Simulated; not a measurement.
**Ti3O5: bands on a dense mesh**

Is Ti3O5 a metal, and what do its states look like over the zone? Levels and slopes are computed on a dense mesh; the geometry is as given.

Program: an electronic-structure code. Level of theory: DFT PBE, scalar-relativistic, plane waves, PAW; levels and slopes on a dense k mesh at the converged density. These are calculated values, not measurements.

### 1 The structure to begin with

It takes space group Cmcm (No. 63, orthorhombic). The conventional cell has a = 3.747 Å, b = 9.465 Å, c = 9.715 Å, α = 90.00°, β = 90.00°, γ = 90.00°. Around Ti (site symmetry m) lie 6 O at 1.74 to 2.03 Å. Around Ti (site symmetry m2m) lie 6 O at 1.94 to 2.10 Å. O (site symmetry m) is surrounded by 4 Ti at 1.97 to 2.10 Å. O (site symmetry m) is surrounded by 3 Ti at 1.74 to 1.94 Å. O (site symmetry m2m) has 4 Ti at 2.03 Å as nearest neighbours.

Structure file:

```
CELL_PARAMETERS angstrom
1.87350 -4.73250 0.00000
1.87350 4.73250 0.00000
0.00000 0.00000 9.71500
ATOMIC_POSITIONS crystal
Ti 0.86800 0.13200 0.06100
Ti 0.13200 0.86800 0.56100
Ti 0.13200 0.86800 0.93900
Ti 0.86800 0.13200 0.43900
Ti 0.80500 0.19500 0.75000
Ti 0.19500 0.80500 0.25000
O 0.69600 0.30400 0.56200
O 0.30400 0.69600 0.06200
O 0.30400 0.69600 0.43800
O 0.69600 0.30400 0.93800
O 0.95700 0.04300 0.61600
O 0.04300 0.95700 0.11600
O 0.04300 0.95700 0.38400
O 0.95700 0.04300 0.88400
O 0.22300 0.77700 0.75000
O 0.77700 0.22300 0.25000
```

The structure comes from the Crystallography Open Database and is not relaxed.

### 2 The run

input.yaml reads:

```yaml
crystal:
  lattice:
    - [1.8735, -4.7325, 0.0]
    - [1.8735, 4.7325, 0.0]
    - [0.0, 0.0, 9.715]
  atoms:
    - { symbol: Ti, position: [0.868, 0.132, 0.061] }
    - { symbol: Ti, position: [0.132, 0.868, 0.561] }
    - { symbol: Ti, position: [0.132, 0.868, 0.939] }
    - { symbol: Ti, position: [0.868, 0.132, 0.439] }
    - { symbol: Ti, position: [0.805, 0.195, 0.75] }
    - { symbol: Ti, position: [0.195, 0.805, 0.25] }
    - { symbol: O, position: [0.696, 0.304, 0.562] }
    - { symbol: O, position: [0.304, 0.696, 0.062] }
    - { symbol: O, position: [0.304, 0.696, 0.438] }
    - { symbol: O, position: [0.696, 0.304, 0.938] }
    - { symbol: O, position: [0.957, 0.043, 0.616] }
    - { symbol: O, position: [0.043, 0.957, 0.116] }
    - { symbol: O, position: [0.043, 0.957, 0.384] }
    - { symbol: O, position: [0.957, 0.043, 0.884] }
    - { symbol: O, position: [0.223, 0.777, 0.75] }
    - { symbol: O, position: [0.777, 0.223, 0.25] }
basis:
  ecutwfc: 420
kpoints:
  mp_grid: { grid: [12, 12, 4] }
hamiltonian:
  xc: pbe
  pseudopotentials: { kind: paw }
scf:
  occupations: { method: gaussian, width: 0.05 }
output:
  forces: true
  eigenvalues: true
  eigenstates:
    nscf_kmesh: { grid: [22, 22, 8] }
    top_band: c6
    de_dk: true
    localisation: true
  stress: true
checkpoint:
  write: ck
  compress: false
  write_wavefunctions: false
  write_every: 100000
```

Command:

```sh
dft run input.yaml --threads 4 --pin off --max-ram 9216MiB --backend cpu --events-out ev --progress --plain --runs-dir out
```

The program printed:

```text
Warning: RAYON_NUM_THREADS=4 ignored (pool sized by the plan → 4); use --threads N
Engine: dft, aarch64-unknown-linux-gnu
Pseudopotentials: kind: paw
Pseudopotential: Ti, paw, valence charge 12, recommended cutoff 420 eV (normal), Ti.paw
Pseudopotential: O, paw, valence charge 6, recommended cutoff 420 eV (normal), O.paw
Functional definition: PBE
  parameter kappa = 0.804
  parameter beta = 0.06672455060314922
  exchange = pbe_x(kappa = kappa, mu = beta*pi^2/3)
  correlation = pbe_c(beta = beta)
Crystal: 16 atoms, lattice volume = 172.273 Å³
Basis set: ecut = 420 eV, 3409 PW (Γ), exchange–correlation on 72×72×144 points (8 copies of the dense FFT grid, shifted against one another)
Bands: 82, of which v1, the nominal top of the filled ones, is band 66 counted from 1 (65 counted from 0)
Symmetry: 8 space group operations
Space group: Cmcm (ITA 63), of the structure as read, at distance tolerance 5.6e-5 Å
k-points: 129 of 576
Non-local potential: Ti, projectors of the file, l = 0: 3, l = 1: 2, l = 2: 3, l = 3: 1
Non-local potential: O, projectors of the file, l = 0: 2, l = 1: 2, l = 2: 1
PAW form: soft (Blöchl's): semilocal exchange-correlation on the pseudo side does not see the compensation charge
PAW one-centre angular grid: Ti, 590 points (default); XC on 64 Gauss nodes
PAW one-centre angular grid: O, 110 points (default); XC on 64 Gauss nodes
Initial density: superposition of atomic densities (neutral atoms: chi_scale 0, normalization atom), corrected by the library's trained network
Initial wavefunctions: pseudopotential atomic-orbital guess
Functional: x = pbe(κ = 0.804, μ = 0.2195149727645171), c = pbe(β = 0.06672455060314922)
SCF iter   1: F=—  HF=-20692.432390 eV  |F-HF|=—  |Δ(HF+E_count)|=         —  Δρ=1.09e-2  dr2=1.01e-1  ethr=1.77e-3  ⟨swp⟩=5.0  Hψ=40577  notcnv=0
preconditioner: auto → LDOS  [metal: Δε(μ)=0.005 eV  Ē_g=10.452 eV  σ=0.050 eV  W_gap=0.06  n_scr=46 (ndim 8)  ℏωp=25.9 eV  f_vac=0.100  D(μ)=11.52/eV (n_scr^D=112)  β→1.0]
SCF iter   2: F=—  HF=-20692.428275 eV  |F-HF|=—  |Δ(HF+E_count)|=   4.11e-3  Δρ=6.76e-3  dr2=4.92e-2  ethr=7.62e-5  ⟨swp⟩=2.0  Hψ=21484  notcnv=0  defer=832
SCF iter   3: F=—  HF=-20692.415691 eV  |F-HF|=—  |Δ(HF+E_count)|=   1.26e-2  Δρ=1.84e-3  dr2=7.06e-3  ethr=3.73e-5  ⟨swp⟩=2.0  Hψ=18722  notcnv=0  defer=832
SCF iter   4: F=—  HF=-20692.415280 eV  |F-HF|=—  |Δ(HF+E_count)|=   4.11e-4  Δρ=7.16e-4  dr2=1.32e-3  ethr=5.35e-6  ⟨swp⟩=2.0  Hψ=13279  notcnv=0  defer=832
SCF iter   5: F=—  HF=-20692.415222 eV  |F-HF|=—  |Δ(HF+E_count)|=   5.80e-5  Δρ=2.51e-4  dr2=1.61e-4  ethr=1.00e-6  ⟨swp⟩=1.9  Hψ=10009  notcnv=0  defer=832
SCF iter   6: F=—  HF=-20692.415218 eV  |F-HF|=—  |Δ(HF+E_count)|=   3.94e-6  Δρ=9.95e-5  dr2=1.67e-5  ethr=1.22e-7  ⟨swp⟩=2.1  Hψ=13362  notcnv=0  defer=832
SCF iter   7: F=—  HF=-20692.415247 eV  |F-HF|=—  |Δ(HF+E_count)|=   2.96e-5  Δρ=1.71e-5  dr2=3.63e-7  ethr=1.27e-8  ⟨swp⟩=2.0  Hψ=13879  notcnv=0  defer=832
SCF iter   8: F=—  HF=-20692.415476 eV  |F-HF|=—  |Δ(HF+E_count)|=   2.29e-4  Δρ=7.54e-6  dr2=1.18e-7  ethr=2.75e-10  ⟨swp⟩=2.0  Hψ=16017  notcnv=0  defer=832
SCF iter   9: F=—  HF=-20692.415476 eV  |F-HF|=—  |Δ(HF+E_count)|=   5.63e-8  Δρ=1.52e-6  dr2=4.92e-9  ethr=8.93e-11  ⟨swp⟩=2.0  Hψ=13899  notcnv=0  defer=832
SCF iter  10: F=—  HF=-20692.415476 eV  |F-HF|=—  |Δ(HF+E_count)|=   4.75e-9  Δρ=6.05e-7  dr2=6.18e-10  ethr=3.73e-12  ⟨swp⟩=2.5  Hψ=18063  notcnv=0  defer=832
SCF iter  11: F=—  HF=-20692.415476 eV  |F-HF|=—  |Δ(HF+E_count)|=  3.24e-10  Δρ=1.75e-7  dr2=5.37e-11  ethr=1.00e-12  ⟨swp⟩=2.0  Hψ=13703  notcnv=0  defer=832
SCF iter  12: F=-20692.415476 eV  HF=-20692.415476 eV  |F-HF|=0.00e0  |Δ(HF+E_count)|=  2.91e-11  Δρ=6.71e-8  dr2=7.88e-12  ethr=1.00e-12  ⟨swp⟩=12.4  Hψ=52388  notcnv=0
SCF 1 converged in 12 iterations: F = -20692.415476 eV  dr2 = 7.88e-12
NSCF: frozen V_eff on 665 k-points
SCF converged after 12 iterations
Free energy (F): -20692.415476 eV
Harris-Foulkes:  -20692.415476 eV  (|F-HF|=0.00e0)
Internal energy: -20692.399972 eV  (E = F + TS)
E sigma→0 (E₀):  -20692.407724 eV
Entropy (-TS):   -0.015504 eV (-0.969 meV/atom)
Fermi energy:    12.822247 eV
--- Per-component energies (eV) ---
  E_band       = -1079.659431
  E_kinetic    = 3433.858168
  E_local      = -9753.174336  (includes V_loc(G=0)·N_el)
  E_nonlocal   = 516.694927
  E_hartree    = 3897.618842
  E_xc         = -1337.336636
  E_vxc        = -1693.218137  (∫ρ·V_xc dr)
  E_paw        = -7866.296368  (= ΣΔE_a)
  E_vpaw       = -1379.083801  (= ΣTr[D̂ρ^β])
  E_aug_tail   = 0.025986  (compensation charges beyond the density's cutoff)
  E_ewald      = -9583.790555
  E_smearing   = -0.015504  (= −TS)
  E_closure    = 0.000000  (closes the sum)
  Σ components = -20692.415476   (vs F -20692.415476, Δ=0.00e0)
--- Forces (eV/Å), atoms counted from 1 ---
  atom   1  Ti     0.00000000     3.34220922     0.44340655
  atom   2  Ti    -0.00000000    -3.34220922     0.44340655
  atom   3  Ti    -0.00000000    -3.34220922    -0.44340655
  atom   4  Ti     0.00000000     3.34220922    -0.44340655
  atom   5  Ti    -0.00000000     0.96566040     0.00000000
  atom   6  Ti     0.00000000    -0.96566040     0.00000000
  atom   7  O      0.00000000     1.64146558     0.65516196
  atom   8  O     -0.00000000    -1.64146558     0.65516196
  atom   9  O     -0.00000000    -1.64146558    -0.65516196
  atom  10  O      0.00000000     1.64146558    -0.65516196
  atom  11  O     -0.00000000     2.21199278     2.50204990
  atom  12  O      0.00000000    -2.21199278     2.50204990
  atom  13  O      0.00000000    -2.21199278    -2.50204990
  atom  14  O     -0.00000000     2.21199278    -2.50204990
  atom  15  O      0.00000000    -0.43311647     0.00000000
  atom  16  O     -0.00000000     0.43311647     0.00000000
  max |Σ_I F_I| component: 8.88e-16 eV/Å
--- Stress (GPa, compression-positive) ---
        9.837388       0.000000      -0.000000
        0.000000      37.062576      -0.000000
       -0.000000      -0.000000      26.307048
  P = ⅓ Tr σ = 24.4023 GPa (244.023 kbar)
--- Band table (eV; the first three rows and the last of 129) ---
  k-point 0: bands = ["-45.9560", "-45.9503", "-45.8781", "-45.8758", "-45.7521", "-45.7485", "-22.8837", "-22.8541", "-22.4661", "-22.4343", "-22.3367", "-22.2936", "-22.2835", "-22.2654", "-22.1764", "-22.1590", "-22.1416", "-22.1366", "-22.1344", "-22.1252", "-22.1198", "-21.9907", "-21.9331", "-21.9267", "-8.9730", "-8.4208", "-7.9284", "-7.7161", "-7.6216", "-7.5725", "-7.3547", "-7.3089", "-7.2611", "-7.2474", "4.2717", "4.3370", "4.7883", "4.8364", "4.9576", "5.0844", "5.2066", "5.2073", "5.3323", "5.3450", "5.5995", "5.5999", "5.6716", "6.0121", "6.1703", "6.1915", "6.3088", "6.4256", "6.7110", "6.8217", "7.2592", "7.5019", "7.5165", "7.6624", "7.7241", "7.8968", "8.0226", "8.2146", "8.5101", "8.6007", "12.2812", "12.3965", "12.8103", "12.9021", "13.2274", "13.3124", "13.3553", "13.4567", "13.7082", "13.7317", "13.7332", "14.0072", "14.0166", "14.5516", "14.7872", "14.8527", "14.9966", "15.0158"]
  k-point 1: bands = ["-45.9552", "-45.9512", "-45.8777", "-45.8761", "-45.7516", "-45.7490", "-22.8794", "-22.8585", "-22.4627", "-22.4385", "-22.3420", "-22.3280", "-22.2670", "-22.2294", "-22.1744", "-22.1625", "-22.1600", "-22.1390", "-22.1340", "-22.1264", "-22.0923", "-22.0070", "-21.9321", "-21.9276", "-8.9161", "-8.5487", "-7.8508", "-7.6852", "-7.6651", "-7.5254", "-7.3450", "-7.3111", "-7.3101", "-7.2462", "4.3347", "4.3517", "4.7315", "4.8082", "4.9256", "4.9483", "5.0827", "5.1662", "5.4302", "5.5213", "5.5283", "5.6578", "5.8075", "5.9380", "6.1883", "6.1947", "6.2193", "6.4999", "6.6739", "6.9747", "7.3362", "7.4864", "7.5161", "7.6406", "7.6601", "8.0412", "8.0609", "8.1864", "8.3993", "8.4419", "12.2881", "12.3634", "12.8615", "12.9736", "13.1363", "13.2432", "13.4069", "13.4699", "13.5646", "13.6322", "13.8900", "14.0140", "14.1354", "14.4762", "14.8425", "14.9167", "14.9792", "15.0270"]
  k-point 2: bands = ["-45.9532", "-45.9532", "-45.8769", "-45.8769", "-45.7503", "-45.7503", "-22.8690", "-22.8690", "-22.4515", "-22.4515", "-22.3452", "-22.3452", "-22.2351", "-22.2351", "-22.1690", "-22.1690", "-22.1532", "-22.1532", "-22.1295", "-22.1295", "-22.0480", "-22.0480", "-21.9298", "-21.9298", "-8.7589", "-8.7589", "-7.7636", "-7.7636", "-7.5482", "-7.5482", "-7.3507", "-7.3507", "-7.2800", "-7.2800", "4.4010", "4.4010", "4.6989", "4.6989", "4.8614", "4.8614", "5.0982", "5.0982", "5.4880", "5.4880", "5.7732", "5.7732", "5.7929", "5.7929", "6.1983", "6.1983", "6.2763", "6.2763", "6.9577", "6.9577", "7.4185", "7.4185", "7.5600", "7.5600", "7.9227", "7.9227", "8.1487", "8.1487", "8.2633", "8.2633", "12.3145", "12.3145", "12.9828", "12.9828", "13.1162", "13.1162", "13.4888", "13.4888", "13.4992", "13.4992", "13.9929", "13.9929", "14.3200", "14.3200", "14.9255", "14.9255", "15.0284", "15.0284"]
  k-point 128: bands = ["-45.9294", "-45.9294", "-45.9008", "-45.9008", "-45.7504", "-45.7504", "-22.7698", "-22.7698", "-22.6163", "-22.6163", "-22.3163", "-22.3163", "-22.2488", "-22.2488", "-22.2050", "-22.2050", "-22.0976", "-22.0976", "-22.0960", "-22.0960", "-22.0584", "-22.0584", "-21.9273", "-21.9273", "-8.2873", "-8.2873", "-7.9248", "-7.9248", "-7.8681", "-7.8681", "-7.3719", "-7.3719", "-7.2655", "-7.2655", "4.2742", "4.2742", "4.5140", "4.5140", "4.8885", "4.8885", "4.9618", "4.9618", "5.5106", "5.5106", "5.9055", "5.9055", "6.0815", "6.0815", "6.4754", "6.4754", "6.7003", "6.7003", "6.9366", "6.9366", "6.9986", "6.9986", "7.6255", "7.6255", "7.6875", "7.6875", "8.0021", "8.0021", "8.1538", "8.1538", "12.4224", "12.4224", "13.0045", "13.0045", "13.2538", "13.2538", "13.4701", "13.4701", "13.6721", "13.6721", "13.9271", "13.9271", "13.9919", "13.9919", "14.6753", "14.6753", "14.8765", "14.8765"]
--- Fermi surface from the table of eigenstates, both spin states counted (twice the sheets' area in a run without spin) ---
  How far the three rows differ hints at the mesh's error and does not bound it.
  reading                E - E_F (eV)   area (Å⁻²)  resistivity times mean free path along x, y, z (Ω·m²), under one mean free path over the surface
  by tetrahedra               -0.0030        7.169  3.4054e-15  5.0088e-15  4.7583e-15
  by the states' slopes       -0.0012        9.018  2.3928e-15  4.2731e-15  4.2918e-15
  on every second point       -0.0049        4.426  5.5906e-15  7.8837e-15  7.7783e-15
```

Run time: 5.4 min. Hardware: 4 threads of Arm Neoverse N1, shared host; peak memory 3.4 GiB.

### 3 What the table of eigenstates holds

Levels at named points, in eV from the Fermi level, on the 22×22×8 mesh:

| band | Γ | Y | T | Z | S | R | lowest | highest |
| --- | --- | --- | --- | --- | --- | --- | --- | --- |
| 65 | -0.54 | -0.59 | -0.40 | -0.51 | -0.31 | -0.20 | -0.59 | 0.01 |
| 66 | -0.42 | -0.05 | -0.40 | -0.51 | -0.18 | -0.20 | -0.51 | 0.04 |
| 67 | -0.01 | -0.02 | 0.18 | 0.16 | 0.08 | 0.09 | -0.08 | 0.25 |
| 68 | 0.08 | 0.19 | 0.18 | 0.16 | 0.21 | 0.09 | 0.06 | 0.33 |
| 69 | 0.41 | 0.41 | 0.43 | 0.30 | 0.22 | 0.24 | 0.19 | 0.46 |
| 70 | 0.49 | 0.44 | 0.43 | 0.30 | 0.28 | 0.24 | 0.20 | 0.56 |
| 71 | 0.54 | 0.50 | 0.65 | 0.67 | 0.37 | 0.48 | 0.36 | 0.68 |
| 72 | 0.64 | 0.80 | 0.65 | 0.67 | 0.64 | 0.48 | 0.46 | 0.82 |

### 4 The Fermi surface

Band 66: four hole pockets away from the named points and lines (each 1.4 % of the zone), only 40 meV deep (the connections change within 0.03 eV of this level, so parts may join or part at narrow necks); mean Fermi speed 0.83 × 10⁵ m/s.
Band 67: one electron pocket centred at Γ (3.3 % of the zone), two electron pockets on the Σ₀–Γ line (each 1.0 % of the zone), only 30 meV deep, one electron pocket centred at Y (0.09 % of the zone), only 20 meV deep and very small pockets (under 0.04 % of the zone each); weight Ti (79 %) and O (21 %).

The sheets in more detail.

Band 66: Ti (76 %) and O (24 %). Band 67: Ti (79 %) and O (21 %).

In a rigid-band picture, lowering the level by 0.25 eV removes 2.7 electrons a cell and raising it adds 4.3; the density of states goes from 6.5 through 11 to 32 states/eV.

### 5 Summary of results

| quantity | value |
| --- | --- |
| bands with resolved sheets at the Fermi level | 2 |
| density of states at the Fermi level | 11 states/eV per cell |
| intraband plasma frequencies, principal values in rising order | 0.82, 0.85 and 1.2 eV |

Two bands cross the Fermi level with sheets large enough to resolve; this is a three-dimensional metal. Band 66 adds most to the density of states (6.4 states/eV), with a mean Fermi speed of 0.83 × 10⁵ m/s. Forces reach 3.4 eV/Å in this unrelaxed cell, so it is far from equilibrium and the bands are not those of the real compound. A 3d oxide or halide like this may well be a Mott insulator, which this functional draws as a metal. The final runs have no spin polarisation, so no magnetic state was tried and one may lie lower.
